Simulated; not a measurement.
# Si2Ni: a test of stability by relaxation, part 2 of 3

The task, for Si2Ni: break the symmetry and see whether a relaxation comes back and disturb the structure and relax it again.

DFT PBE, scalar-relativistic, plane waves, PAW. Earlier steps stand in the parts before.

### Step 7. Relaxation of the disturbed structure

The COD entry's cell or inner coordinates are ideal or old and differ from later refinements, so a difference from it is no clean test against experiment.

Changes to input.yaml since step 5:

```diff
@@ -21 +21,10 @@
   eigenvalues: true
+  write_density: true
+  write_potential: true
+  elf: true
+  volumetric_format: npy
+relax:
+  adjacent_minimum: "off"
+  f_tol: 0.01
+  max_steps: 80
+  cell: { stress_tol: 0.1 }
```

The run is started by

```console
$ dft run input.yaml --threads 1 --pin off --max-ram 2560MiB --backend cpu --events-out ev --progress --plain --runs-dir out
```

Output:

```text
Warning: RAYON_NUM_THREADS=1 ignored (pool sized by the plan → 1); use --threads N
Engine: dft, x86_64-unknown-linux-gnu
Pseudopotentials: kind: paw
Pseudopotential: Si, paw, valence charge 4, recommended cutoff 420 eV (normal), Si.paw
Pseudopotential: Ni, paw, valence charge 18, recommended cutoff 420 eV (normal), Ni.paw
Functional definition: PBE
  parameter kappa = 0.804
  parameter beta = 0.06672455060314922
  exchange = pbe_x(kappa = kappa, mu = beta*pi^2/3)
  correlation = pbe_c(beta = beta)
Crystal: 3 atoms, lattice volume = 40.272 Å³
Basis set: ecut = 420 eV, 791 PW (Γ), exchange–correlation on 50×54×54 points (8 copies of the dense FFT grid, shifted against one another)
Bands: 17, of which v1, the nominal top of the filled ones, is band 13 counted from 1 (12 counted from 0)
Symmetry: 1 space group operations
Space group: P1 (ITA 1), of the structure as read, at distance tolerance 3.4e-5 Å
k-points: 504 of 1000 (time reversal used)
Non-local potential: Si, projectors of the file, l = 0: 2, l = 1: 2, l = 2: 2
Non-local potential: Ni, projectors of the file, l = 0: 3, l = 1: 2, l = 2: 3, l = 3: 1
PAW form: soft (Blöchl's): semilocal exchange-correlation on the pseudo side does not see the compensation charge
PAW one-centre angular grid: Si, 110 points (default); XC on 64 Gauss nodes
PAW one-centre angular grid: Ni, 590 points (default); XC on 64 Gauss nodes
Initial density: superposition of atomic densities (neutral atoms: chi_scale 0, normalization atom), corrected by the library's trained network
Initial wavefunctions: pseudopotential atomic-orbital guess
Functional: x = pbe(κ = 0.804, μ = 0.2195149727645171), c = pbe(β = 0.06672455060314922)
SCF iter   1: F=—  HF=-7112.281623 eV  |F-HF|=—  |Δ(HF+E_count)|=         —  Δρ=9.26e-3  dr2=2.22e-2  ethr=1.77e-3  ⟨swp⟩=5.0  Hψ=43696  notcnv=0
preconditioner: auto → Kerker (q_TF=auto, 2.536 Å⁻¹)  [metal: Δε(μ)=0.010 eV  Ē_g=8.054 eV  σ=0.150 eV  W_gap=0.04  n_scr=14 (ndim 8)  ℏωp=24.8 eV  f_vac=0.000  D(μ)=1.02/eV (n_scr^D=8)]
SCF iter   2: F=—  HF=-7112.279678 eV  |F-HF|=—  |Δ(HF+E_count)|=   1.95e-3  Δρ=3.10e-3  dr2=3.03e-3  ethr=8.53e-5  ⟨swp⟩=1.0  Hψ=12600  notcnv=0
SCF iter   3: F=—  HF=-7112.279330 eV  |F-HF|=—  |Δ(HF+E_count)|=   3.47e-4  Δρ=7.05e-4  dr2=2.37e-4  ethr=1.16e-5  ⟨swp⟩=1.0  Hψ=8560  notcnv=0
SCF iter   4: F=—  HF=-7112.279335 eV  |F-HF|=—  |Δ(HF+E_count)|=   4.29e-6  Δρ=2.52e-4  dr2=2.34e-5  ethr=9.11e-7  ⟨swp⟩=2.5  Hψ=13738  notcnv=0
SCF iter   5: F=—  HF=-7112.279343 eV  |F-HF|=—  |Δ(HF+E_count)|=   8.24e-6  Δρ=7.44e-5  dr2=3.10e-6  ethr=8.98e-8  ⟨swp⟩=2.4  Hψ=11912  notcnv=0
SCF iter   6: F=—  HF=-7112.279344 eV  |F-HF|=—  |Δ(HF+E_count)|=   1.40e-6  Δρ=2.75e-5  dr2=4.60e-7  ethr=1.19e-8  ⟨swp⟩=2.1  Hψ=11393  notcnv=0
SCF iter   7: F=-7112.279345 eV  HF=-7112.279345 eV  |F-HF|=8.43e-9  |Δ(HF+E_count)|=   3.05e-7  Δρ=9.07e-6  dr2=4.46e-8  ethr=3.85e-10  ⟨swp⟩=9.4  Hψ=64730  notcnv=0
SCF 1 converged in 7 iterations: F = -7112.279345 eV  dr2 = 4.46e-8
relax step   1: F+E_penalty+E_count = -7112.27934463 eV  Δ(F+E_penalty+E_count) = +0.000e0 eV  max|allowed force component| = 4.927e-1 eV/Å  Δτ_max = 0.0000 Å  P = +1.557 GPa  Ω = 40.272 Å³  (7 SCF iters, dr2 threshold 1.00e-7 eV, accepted)
Crystal: 3 atoms, lattice volume = 40.361 Å³
Initial density: handed on by an earlier stage of this run
Initial wavefunctions: those handed on with the density
iter 1 solved again at ethr=2.31e-5 eV; its pass at ethr=3.10e-3 eV (dr2=6.00e-3 eV) is discarded
SCF iter   1: F=—  HF=-7112.379221 eV  |F-HF|=—  |Δ(HF+E_count)|=         —  Δρ=4.92e-3  dr2=6.37e-3  ethr=2.31e-5  ⟨swp⟩=2.0  Hψ=57570  notcnv=0
preconditioner: auto → Kerker (q_TF=auto, 2.535 Å⁻¹)  [metal: Δε(μ)=0.004 eV  Ē_g=8.092 eV  σ=0.150 eV  W_gap=0.02  n_scr=14 (ndim 8)  ℏωp=24.8 eV  f_vac=0.001  D(μ)=0.90/eV (n_scr^D=6)]
SCF iter   2: F=—  HF=-7112.378090 eV  |F-HF|=—  |Δ(HF+E_count)|=   1.13e-3  Δρ=2.83e-3  dr2=2.52e-3  ethr=2.31e-5  ⟨swp⟩=1.0  Hψ=8568  notcnv=0
SCF iter   3: F=—  HF=-7112.377414 eV  |F-HF|=—  |Δ(HF+E_count)|=   6.76e-4  Δρ=2.40e-4  dr2=1.55e-5  ethr=9.69e-6  ⟨swp⟩=2.1  Hψ=12693  notcnv=0
SCF iter   4: F=—  HF=-7112.377416 eV  |F-HF|=—  |Δ(HF+E_count)|=   2.67e-6  Δρ=1.26e-4  dr2=4.62e-6  ethr=5.96e-8  ⟨swp⟩=2.2  Hψ=14076  notcnv=0
SCF iter   5: F=—  HF=-7112.377417 eV  |F-HF|=—  |Δ(HF+E_count)|=   3.88e-7  Δρ=5.95e-5  dr2=1.46e-6  ethr=1.78e-8  ⟨swp⟩=2.5  Hψ=13697  notcnv=0
SCF iter   6: F=-7112.377417 eV  HF=-7112.377417 eV  |F-HF|=2.00e-8  |Δ(HF+E_count)|=   2.52e-7  Δρ=2.01e-5  dr2=1.85e-7  ethr=1.15e-9  ⟨swp⟩=7.6  Hψ=64163  notcnv=0
SCF 2 converged in 6 iterations: F = -7112.377417 eV  dr2 = 1.85e-7
relax step   2: F+E_penalty+E_count = -7112.37741679 eV  Δ(F+E_penalty+E_count) = -9.807e-2 eV  max|allowed force component| = 2.994e-1 eV/Å  Δτ_max = 0.0175 Å  P = +0.356 GPa  Ω = 40.361 Å³  energy of the carried Pulay correction = -2.402e-5 eV  (6 SCF iters, dr2 threshold 3.00e-7 eV, accepted)
Crystal: 3 atoms, lattice volume = 40.158 Å³
Basis set: ecut = 420 eV, 775 PW (Γ), exchange–correlation on 50×54×54 points (8 copies of the dense FFT grid, shifted against one another)
iter 1 solved again at ethr=1.85e-5 eV; its pass at ethr=3.10e-3 eV (dr2=4.80e-3 eV) is discarded
SCF iter   1: F=—  HF=-7112.407902 eV  |F-HF|=—  |Δ(HF+E_count)|=         —  Δρ=3.71e-3  dr2=4.92e-3  ethr=1.85e-5  ⟨swp⟩=2.0  Hψ=58206  notcnv=0
preconditioner: auto → Kerker (q_TF=auto, 2.538 Å⁻¹)  [metal: Δε(μ)=0.013 eV  Ē_g=8.135 eV  σ=0.150 eV  W_gap=0.05  n_scr=14 (ndim 8)  ℏωp=24.9 eV  f_vac=0.002  D(μ)=0.95/eV (n_scr^D=8)]
SCF iter   2: F=—  HF=-7112.406933 eV  |F-HF|=—  |Δ(HF+E_count)|=   9.69e-4  Δρ=2.19e-3  dr2=1.99e-3  ethr=1.85e-5  ⟨swp⟩=1.0  Hψ=8571  notcnv=0
SCF iter   3: F=—  HF=-7112.406364 eV  |F-HF|=—  |Δ(HF+E_count)|=   5.69e-4  Δρ=2.67e-4  dr2=1.87e-5  ethr=7.65e-6  ⟨swp⟩=2.0  Hψ=12753  notcnv=0
SCF iter   4: F=—  HF=-7112.406357 eV  |F-HF|=—  |Δ(HF+E_count)|=   6.94e-6  Δρ=1.50e-4  dr2=8.47e-6  ethr=7.19e-8  ⟨swp⟩=2.1  Hψ=15155  notcnv=0
SCF iter   5: F=—  HF=-7112.406358 eV  |F-HF|=—  |Δ(HF+E_count)|=   1.27e-6  Δρ=5.98e-5  dr2=1.66e-6  ethr=3.26e-8  ⟨swp⟩=1.1  Hψ=8931  notcnv=0
SCF iter   6: F=-7112.406359 eV  HF=-7112.406359 eV  |F-HF|=4.32e-8  |Δ(HF+E_count)|=   5.65e-7  Δρ=1.93e-5  dr2=2.04e-7  ethr=1.15e-9  ⟨swp⟩=8.8  Hψ=71455  notcnv=0
SCF 3 converged in 6 iterations: F = -7112.406359 eV  dr2 = 2.04e-7
relax step   3: F+E_penalty+E_count = -7112.40635893 eV  Δ(F+E_penalty+E_count) = -2.894e-2 eV  max|allowed force component| = 7.927e-2 eV/Å  Δτ_max = 0.0056 Å  P = +0.754 GPa  Ω = 40.158 Å³  energy of the carried Pulay correction = +3.048e-5 eV  (6 SCF iters, dr2 threshold 3.00e-7 eV, accepted)
Crystal: 3 atoms, lattice volume = 40.341 Å³
Basis set: ecut = 420 eV, 749 PW (Γ), exchange–correlation on 50×54×54 points (8 copies of the dense FFT grid, shifted against one another)
iter 1 solved again at ethr=1.92e-6 eV; its pass at ethr=3.10e-3 eV (dr2=4.98e-4 eV) is discarded
SCF iter   1: F=—  HF=-7112.409042 eV  |F-HF|=—  |Δ(HF+E_count)|=         —  Δρ=1.40e-3  dr2=5.02e-4  ethr=1.92e-6  ⟨swp⟩=3.0  Hψ=58813  notcnv=0
preconditioner: auto → Kerker (q_TF=auto, 2.536 Å⁻¹)  [metal: Δε(μ)=0.021 eV  Ē_g=8.112 eV  σ=0.150 eV  W_gap=0.08  n_scr=14 (ndim 8)  ℏωp=24.8 eV  f_vac=0.002  D(μ)=0.95/eV (n_scr^D=8)]
SCF iter   2: F=—  HF=-7112.408994 eV  |F-HF|=—  |Δ(HF+E_count)|=   4.79e-5  Δρ=8.25e-4  dr2=2.02e-4  ethr=1.92e-6  ⟨swp⟩=1.0  Hψ=8568  notcnv=0
SCF iter   3: F=—  HF=-7112.408963 eV  |F-HF|=—  |Δ(HF+E_count)|=   3.16e-5  Δρ=1.12e-4  dr2=3.55e-6  ethr=7.75e-7  ⟨swp⟩=2.2  Hψ=12275  notcnv=0
SCF iter   4: F=—  HF=-7112.408964 eV  |F-HF|=—  |Δ(HF+E_count)|=   9.43e-7  Δρ=6.85e-5  dr2=1.61e-6  ethr=1.36e-8  ⟨swp⟩=2.5  Hψ=15388  notcnv=0
iter 5 did not close the SCF: its close was put off for the readings that it lacked (scf_convergence_deferred on its scf_iter line)
SCF iter   5: F=-7112.408964 eV  HF=-7112.408964 eV  |F-HF|=5.52e-8  |Δ(HF+E_count)|=   1.19e-7  Δρ=1.64e-5  dr2=1.30e-7  ethr=6.21e-9  ⟨swp⟩=2.0  Hψ=12423  notcnv=0
SCF iter   6: F=-7112.408964 eV  HF=-7112.408964 eV  |F-HF|=9.07e-9  |Δ(HF+E_count)|=   6.23e-8  Δρ=6.98e-6  dr2=2.34e-8  ethr=4.99e-10  ⟨swp⟩=7.8  Hψ=65948  notcnv=0
SCF 4 converged in 6 iterations: F = -7112.408964 eV  dr2 = 2.34e-8
relax step   4: F+E_penalty+E_count = -7112.40896406 eV  Δ(F+E_penalty+E_count) = -2.605e-3 eV  max|allowed force component| = 1.508e-3 eV/Å  Δτ_max = 0.0094 Å  P = +0.022 GPa  Ω = 40.341 Å³  energy of the carried Pulay correction = -1.848e-5 eV  (6 SCF iters, dr2 threshold 3.00e-7 eV, accepted)
Basis set: ecut = 420 eV, 749 PW (Γ), exchange–correlation on 54×54×54 points (8 copies of the dense FFT grid, shifted against one another)
Initial wavefunctions: pseudopotential atomic-orbital guess (no wavefunctions were taken with the density)
iter 1 solved again at ethr=4.61e-7 eV; its pass at ethr=3.10e-3 eV (dr2=1.20e-4 eV) is discarded
SCF iter   1: F=—  HF=-7112.408919 eV  |F-HF|=—  |Δ(HF+E_count)|=         —  Δρ=6.52e-4  dr2=4.12e-6  ethr=4.61e-7  ⟨swp⟩=3.0  Hψ=65155  notcnv=0
SCF iter   2: F=—  HF=-7112.409520 eV  |F-HF|=—  |Δ(HF+E_count)|=   6.01e-4  Δρ=3.42e-4  dr2=2.84e-6  ethr=1.58e-8  ⟨swp⟩=2.3  Hψ=13311  notcnv=0
SCF iter   3: F=—  HF=-7112.409729 eV  |F-HF|=—  |Δ(HF+E_count)|=   2.09e-4  Δρ=5.26e-5  dr2=4.89e-8  ethr=1.09e-8  ⟨swp⟩=1.0  Hψ=8568  notcnv=0
SCF iter   4: F=—  HF=-7112.409734 eV  |F-HF|=—  |Δ(HF+E_count)|=   4.90e-6  Δρ=3.75e-6  dr2=4.85e-9  ethr=1.88e-10  ⟨swp⟩=2.0  Hψ=14686  notcnv=0
SCF iter   5: F=—  HF=-7112.409734 eV  |F-HF|=—  |Δ(HF+E_count)|=   6.16e-9  Δρ=2.37e-6  dr2=2.04e-9  ethr=1.87e-11  ⟨swp⟩=2.1  Hψ=14051  notcnv=0
SCF iter   6: F=—  HF=-7112.409734 eV  |F-HF|=—  |Δ(HF+E_count)|=   1.57e-9  Δρ=7.19e-7  dr2=3.20e-10  ethr=7.85e-12  ⟨swp⟩=2.7  Hψ=12352  notcnv=0
SCF iter   7: F=-7112.409734 eV  HF=-7112.409734 eV  |F-HF|=7.28e-12  |Δ(HF+E_count)|=  1.56e-10  Δρ=3.26e-7  dr2=4.58e-11  ethr=1.00e-12  ⟨swp⟩=6.0  Hψ=41332  notcnv=0
SCF 5 converged in 7 iterations: F = -7112.409734 eV  dr2 = 4.58e-11
relax step   5: F+E_penalty+E_count = -7112.40973396 eV  Δ(F+E_penalty+E_count) = -7.699e-4 eV  max|allowed force component| = 8.759e-4 eV/Å  Δτ_max = 0.0000 Å  P = +0.066 GPa  Ω = 40.341 Å³  stress off target by 1.71e-1 GPa  SCF on the basis re-selected at this cell (its energy is not comparable with the rows above)  (7 SCF iters)
basis re-selected at this cell: Δ(F+E_penalty+E_count) = -7.699e-4 eV, ΔP = +0.044 GPa vs the last step (what re-selecting the basis moved, of the pressure what is left beyond the Pulay correction that the steps carried, after the strain that the cell walked since its last selection, with what the two solves' SCF thresholds leave and, on support functions, any second-order correction that the steps lacked; it is no measure of the basis error at this ecutwfc). The dense FFT grid was sized anew with the basis: this SCF ran on 27×27×27 points, the steps before it on 25×27×27, so part of this shift can come from that change (see relax.cell in the input reference). This SCF's stress stands 1.71e-1 GPa from its target on what of the cell is left free (relax.cell.stress_tol is 1.00e-1 GPa) and its largest allowed force component is 8.76e-4 eV/Å (relax.f_tol is 1.00e-2 eV/Å): not within both, so this SCF does not close the relaxation
Crystal: 3 atoms, lattice volume = 40.358 Å³
iter 1 solved again at ethr=2.03e-8 eV; its pass at ethr=3.10e-3 eV (dr2=5.29e-6 eV) is discarded
SCF iter   1: F=—  HF=-7112.409756 eV  |F-HF|=—  |Δ(HF+E_count)|=         —  Δρ=1.46e-4  dr2=5.18e-6  ethr=2.03e-8  ⟨swp⟩=3.2  Hψ=51190  notcnv=0
preconditioner: auto → Kerker (q_TF=auto, 2.536 Å⁻¹)  [metal: Δε(μ)=0.034 eV  Ē_g=8.109 eV  σ=0.150 eV  W_gap=0.13  n_scr=14 (ndim 8)  ℏωp=24.8 eV  f_vac=0.002  D(μ)=0.95/eV (n_scr^D=8)]
SCF iter   2: F=—  HF=-7112.409758 eV  |F-HF|=—  |Δ(HF+E_count)|=   2.68e-6  Δρ=8.37e-5  dr2=1.95e-6  ethr=1.99e-8  ⟨swp⟩=1.0  Hψ=8568  notcnv=0
SCF iter   3: F=—  HF=-7112.409758 eV  |F-HF|=—  |Δ(HF+E_count)|=   1.06e-7  Δρ=2.13e-5  dr2=1.18e-7  ethr=7.50e-9  ⟨swp⟩=2.0  Hψ=12839  notcnv=0
iter 4 did not close the SCF: its close was put off for the readings that it lacked (scf_convergence_deferred on its scf_iter line)
SCF iter   4: F=-7112.409758 eV  HF=-7112.409758 eV  |F-HF|=6.48e-9  |Δ(HF+E_count)|=   3.50e-9  Δρ=7.11e-6  dr2=1.87e-8  ethr=4.54e-10  ⟨swp⟩=2.6  Hψ=14078  notcnv=0
iter 5 did not close the SCF: its close was put off for the readings that it lacked (scf_convergence_deferred on its scf_iter line)
SCF iter   5: F=-7112.409758 eV  HF=-7112.409758 eV  |F-HF|=5.43e-10  |Δ(HF+E_count)|=   3.06e-9  Δρ=1.94e-6  dr2=2.15e-9  ethr=7.18e-11  ⟨swp⟩=1.1  Hψ=8915  notcnv=0
SCF iter   6: F=-7112.409758 eV  HF=-7112.409758 eV  |F-HF|=1.06e-10  |Δ(HF+E_count)|=  9.59e-10  Δρ=6.40e-7  dr2=2.33e-10  ethr=8.28e-12  ⟨swp⟩=5.4  Hψ=48011  notcnv=0
SCF 6 converged in 6 iterations: F = -7112.409758 eV  dr2 = 2.33e-10
relax step   6: F+E_penalty+E_count = -7112.40975815 eV  Δ(F+E_penalty+E_count) = -2.419e-5 eV  max|allowed force component| = 5.270e-5 eV/Å  Δτ_max = 0.0005 Å  P = +0.004 GPa  Ω = 40.358 Å³  energy of the carried Pulay correction = -4.568e-6 eV  (6 SCF iters, dr2 threshold 7.28e-8 eV, accepted)
iter 1 solved again at ethr=4.73e-7 eV; its pass at ethr=3.10e-3 eV (dr2=1.23e-4 eV) is discarded
SCF iter   1: F=—  HF=-7112.409712 eV  |F-HF|=—  |Δ(HF+E_count)|=         —  Δρ=1.33e-4  dr2=1.48e-7  ethr=4.73e-7  ⟨swp⟩=3.0  Hψ=65130  notcnv=0
eigensolver tolerance schedule: the retry pair's looser diagonalisation over-reported the residual by 831.97 of it (diagonalisation noise at 0.15 of the residual, at the tolerance the schedule requests for it); recorded, not acted on — ethr = c·dr2/N_el stays at c = 1.0e-1
preconditioner: auto → Kerker (q_TF=auto, 2.536 Å⁻¹)  [metal: Δε(μ)=0.033 eV  Ē_g=8.109 eV  σ=0.150 eV  W_gap=0.12  n_scr=14 (ndim 8)  ℏωp=24.8 eV  f_vac=0.002  D(μ)=0.95/eV (n_scr^D=8)]
SCF iter   2: F=—  HF=-7112.409753 eV  |F-HF|=—  |Δ(HF+E_count)|=   4.09e-5  Δρ=6.74e-5  dr2=3.80e-8  ethr=5.67e-10  ⟨swp⟩=2.0  Hψ=14608  notcnv=0
SCF iter   3: F=—  HF=-7112.409765 eV  |F-HF|=—  |Δ(HF+E_count)|=   1.17e-5  Δρ=2.59e-6  dr2=1.27e-9  ethr=1.46e-10  ⟨swp⟩=1.6  Hψ=8876  notcnv=0
iter 4 did not close the SCF: its close was put off for the readings that it lacked (scf_convergence_deferred on its scf_iter line)
SCF iter   4: F=-7112.409765 eV  HF=-7112.409765 eV  |F-HF|=9.09e-13  |Δ(HF+E_count)|=   2.79e-9  Δρ=4.33e-7  dr2=6.06e-11  ethr=4.87e-12  ⟨swp⟩=2.4  Hψ=11399  notcnv=0
iter 5 did not close the SCF: its close was put off for the readings that it lacked (scf_convergence_deferred on its scf_iter line)
SCF iter   5: F=-7112.409765 eV  HF=-7112.409765 eV  |F-HF|=1.27e-11  |Δ(HF+E_count)|=  2.27e-11  Δρ=2.93e-7  dr2=2.83e-11  ethr=1.00e-12  ⟨swp⟩=2.0  Hψ=12186  notcnv=0
SCF iter   6: F=-7112.409765 eV  HF=-7112.409765 eV  |F-HF|=5.46e-12  |Δ(HF+E_count)|=  4.55e-12  Δρ=3.23e-8  dr2=4.78e-13  ethr=1.00e-12  ⟨swp⟩=4.6  Hψ=39308  notcnv=0
SCF 7 converged in 6 iterations: F = -7112.409765 eV  dr2 = 4.78e-13
relax step   7: F+E_penalty+E_count = -7112.40976467 eV  Δ(F+E_penalty+E_count) = -6.521e-6 eV  max|allowed force component| = 5.761e-5 eV/Å  Δτ_max = 0.0000 Å  P = +0.003 GPa  Ω = 40.358 Å³  stress off target by 1.55e-2 GPa  SCF on the basis re-selected at this cell (its energy is not comparable with the rows above)  (6 SCF iters)
basis re-selected at this cell: Δ(F+E_penalty+E_count) = -6.521e-6 eV, ΔP = -0.000 GPa vs the last step (what re-selecting the basis moved, of the pressure what is left beyond the Pulay correction that the steps carried, after the strain that the cell walked since its last selection, with what the two solves' SCF thresholds leave and, on support functions, any second-order correction that the steps lacked; it is no measure of the basis error at this ecutwfc). This SCF's stress stands 1.55e-2 GPa from its target on what of the cell is left free (relax.cell.stress_tol is 1.00e-1 GPa) and its largest allowed force component is 5.76e-5 eV/Å (relax.f_tol is 1.00e-2 eV/Å): within both
SCF converged after 6 iterations
Free energy (F): -7112.409765 eV
Harris-Foulkes:  -7112.409765 eV  (|F-HF|=5.46e-12)
Internal energy: -7112.399045 eV  (E = F + TS)
E sigma→0 (E₀):  -7112.404405 eV
Entropy (-TS):   -0.010720 eV (-3.573 meV/atom)
Fermi energy:    12.868350 eV
--- Per-component energies (eV) ---
  E_band       = -351.362897
  E_kinetic    = 369.218316
  E_local      = -4933.919125  (includes V_loc(G=0)·N_el)
  E_nonlocal   = 679.554172
  E_hartree    = 2132.716699
  E_xc         = -198.816400
  E_vxc        = -207.875670  (∫ρ·V_xc dr)
  E_paw        = -2651.394676  (= ΣΔE_a)
  E_vpaw       = -523.774558  (= ΣTr[D̂ρ^β])
  E_aug_tail   = 0.000572  (compensation charges beyond the density's cutoff)
  E_ewald      = -2509.758602
  E_smearing   = -0.010720  (= −TS)
  E_closure    = -0.000000  (closes the sum)
  Σ components = -7112.409765   (vs F -7112.409765, Δ=0.00e0)
--- Forces (eV/Å), atoms counted from 1 ---
  atom   1  Si    -0.00005761     0.00000280     0.00000397
  atom   2  Si     0.00002166    -0.00001298     0.00004182
  atom   3  Ni     0.00003595     0.00001019    -0.00004578
  max |Σ_I F_I| component: 2.87e-10 eV/Å
--- Stress (GPa, compression-positive) ---
       -0.003849       0.000530       0.000636
        0.000530      -0.001472       0.001084
        0.000636       0.001084       0.015447
  P = ⅓ Tr σ = 0.0034 GPa (0.034 kbar)
--- Band table (eV; the first three rows and the last of 504) ---
  k-point 0: bands = ["-91.6379", "-52.0325", "-52.0325", "-52.0325", "-0.7617", "7.8298", "7.8311", "7.8313", "9.5109", "9.5120", "12.4345", "14.5912", "14.5957", "14.5963", "15.1947", "15.1953", "15.1994"]
  k-point 1: bands = ["-91.6379", "-52.0326", "-52.0325", "-52.0325", "-0.6158", "7.5190", "7.8767", "7.8775", "9.4842", "9.4853", "12.2479", "13.4939", "13.9773", "13.9776", "15.7734", "15.7750", "16.6024"]
  k-point 2: bands = ["-91.6379", "-52.0328", "-52.0326", "-52.0326", "-0.1816", "6.6763", "7.9984", "7.9989", "9.4373", "9.4383", "11.0849", "13.1889", "13.1900", "13.6360", "15.6276", "15.6306", "16.6018"]
  k-point 503: bands = ["-91.6379", "-52.0333", "-52.0327", "-52.0327", "2.4215", "3.0138", "8.2536", "8.2544", "9.2883", "9.6909", "9.6912", "11.4954", "11.4982", "14.6528", "14.7140", "14.7150", "15.3845"]
--- Relaxed structure (5 steps of the walk, 5 accepted, 2 SCFs on fresh bases) ---
  F+E_penalty+E_count = -7112.40976467 eV   max|allowed force component| = 5.761e-5 eV/Å   (the final SCF, on the basis selected at the relaxed cell)
  cell:  # Å, volume = 40.3576 Å³
    - [-3.290389250275999e-5, 2.722725570605447, 2.721777153075199]
    - [2.7228803836386324, -5.1037385976240857e-5, 2.721782060834606]
    - [2.722890355455352, 2.722755743922655, -4.065314460982572e-6]
  atoms:
    - { symbol: Si, position: [0.2499989390813912, 0.25000298983955277, 0.2500027200284554] }
    - { symbol: Si, position: [0.7500001262242204, 0.7499967483223007, 0.7499984807406777] }
    - { symbol: Ni, position: [9.3469438844096e-7, 2.619381462771898e-7, -1.2007691331038265e-6] }
```

It took 6.6 min on 1 thread of Intel Xeon Platinum 8259CL at 2.50GHz (Skylake/Cascade Lake), shared host; peak memory 0.73 GiB.

Step by step:

| step | E - E(step 1) (eV/cell) | largest force component (eV/Å) | pressure (GPa) | volume (Å³) |
| --- | --- | --- | --- | --- |
| 1 | 0.0000 | 0.4927 | 1.56 | 40.27 |
| 2 | -0.0981 | 0.2994 | 0.36 | 40.36 |
| 3 | -0.1270 | 0.0793 | 0.75 | 40.16 |
| 4 | -0.1296 | 0.0015 | 0.02 | 40.34 |
| 5 | -0.1304 | 0.0009 | 0.07 | 40.34 |
| 6 | -0.1304 | 0.0001 | 0.00 | 40.36 |
| 7 | -0.1304 | 0.0001 | 0.00 | 40.36 |

Step 1 is the start. Steps 5, 7 each repeat the geometry before them on a plane-wave basis chosen anew, so the energy can jump there without any move.

|  | before | after | change |
| --- | --- | --- | --- |
| a (Å) | 3.635 | 3.850 | +5.9 % |
| b (Å) | 3.807 | 3.850 | +1.1 % |
| c (Å) | 3.861 | 3.851 | -0.3 % |
| α (°) | 61.36 | 59.99 | -2.2 % |
| β (°) | 63.71 | 60.00 | -5.8 % |
| γ (°) | 64.00 | 60.01 | -6.2 % |
| volume (Å³/atom) | 13.42 | 13.45 | +0.2 % |
| shortest distance (Å) | 2.263 | 2.358 | +4.2 % |
| space group (0.01 Å) | P1 | Fm-3m | changed |

The maps below are laid out on this run's own conventional cell (a, b, c = 5.446, 5.446, 5.444 Å).

Density in a lattice plane of the grid's cell (edges 5.45 and 5.44 Å, at 0.250 of the third edge), which holds Si.

Values in e/Å³, 12 rows by 12 columns:
```
0.22 0.26 0.35 0.38 0.35 0.26 0.22 0.26 0.35 0.38 0.35 0.26
0.28 0.35 0.35 0.24 0.35 0.35 0.28 0.35 0.35 0.24 0.35 0.35
0.31 0.38 0.24 0.05 0.24 0.38 0.31 0.38 0.24 0.05 0.24 0.38
0.28 0.35 0.35 0.24 0.35 0.35 0.28 0.35 0.35 0.24 0.35 0.35
0.22 0.26 0.35 0.38 0.35 0.26 0.22 0.26 0.35 0.38 0.35 0.26
0.19 0.22 0.28 0.31 0.28 0.22 0.19 0.22 0.28 0.31 0.28 0.22
0.22 0.26 0.35 0.38 0.35 0.26 0.22 0.26 0.35 0.38 0.35 0.26
0.28 0.35 0.35 0.24 0.35 0.35 0.28 0.35 0.35 0.24 0.35 0.35
0.31 0.38 0.24 0.05 0.24 0.38 0.31 0.38 0.24 0.05 0.24 0.38
0.28 0.35 0.35 0.24 0.35 0.35 0.28 0.35 0.35 0.24 0.35 0.35
0.22 0.26 0.35 0.38 0.35 0.26 0.22 0.26 0.35 0.38 0.35 0.26
0.19 0.22 0.28 0.31 0.28 0.22 0.19 0.22 0.28 0.31 0.28 0.22
```
Columns run along the first of these edges and rows up along the second, over one cell in 12 and 12 even steps from the bottom left corner. Atoms in the plane (fractional): Si at (0.25, 0.25), Si at (0.75, 0.75), Si at (0.25, 0.75), Si at (0.75, 0.25).

ELF in the same plane.

Ten even steps from '0' (0.27) to '9' (0.67):
```
013689998631013689998631
346899999864346899999864
679974347997679974347997
889720102798889720102798
899612721699899612721699
889720102798889720102798
679974347997679974347997
346899999864346899999864
013689998631013689998631
002468886420002468886420
013689998631013689998631
346899999864346899999864
679974347997679974347997
889720102798889720102798
899612721699899612721699
889720102798889720102798
679974347997679974347997
346899999864346899999864
013689998631013689998631
002468886420002468886420
```
Columns run along the first of these edges and rows up along the second, over one cell in 24 and 20 even steps from the bottom left corner. Atoms in the plane (fractional): Si at (0.25, 0.25), Si at (0.75, 0.75), Si at (0.25, 0.75), Si at (0.75, 0.25).

Both are smooth fields of the valence electrons: close to the nuclei they are not physical.

The highest ELF values outside the cores: 0.77 on the Si–Ni line, 0.9 Å from Si.

[end of part 2 of 3]
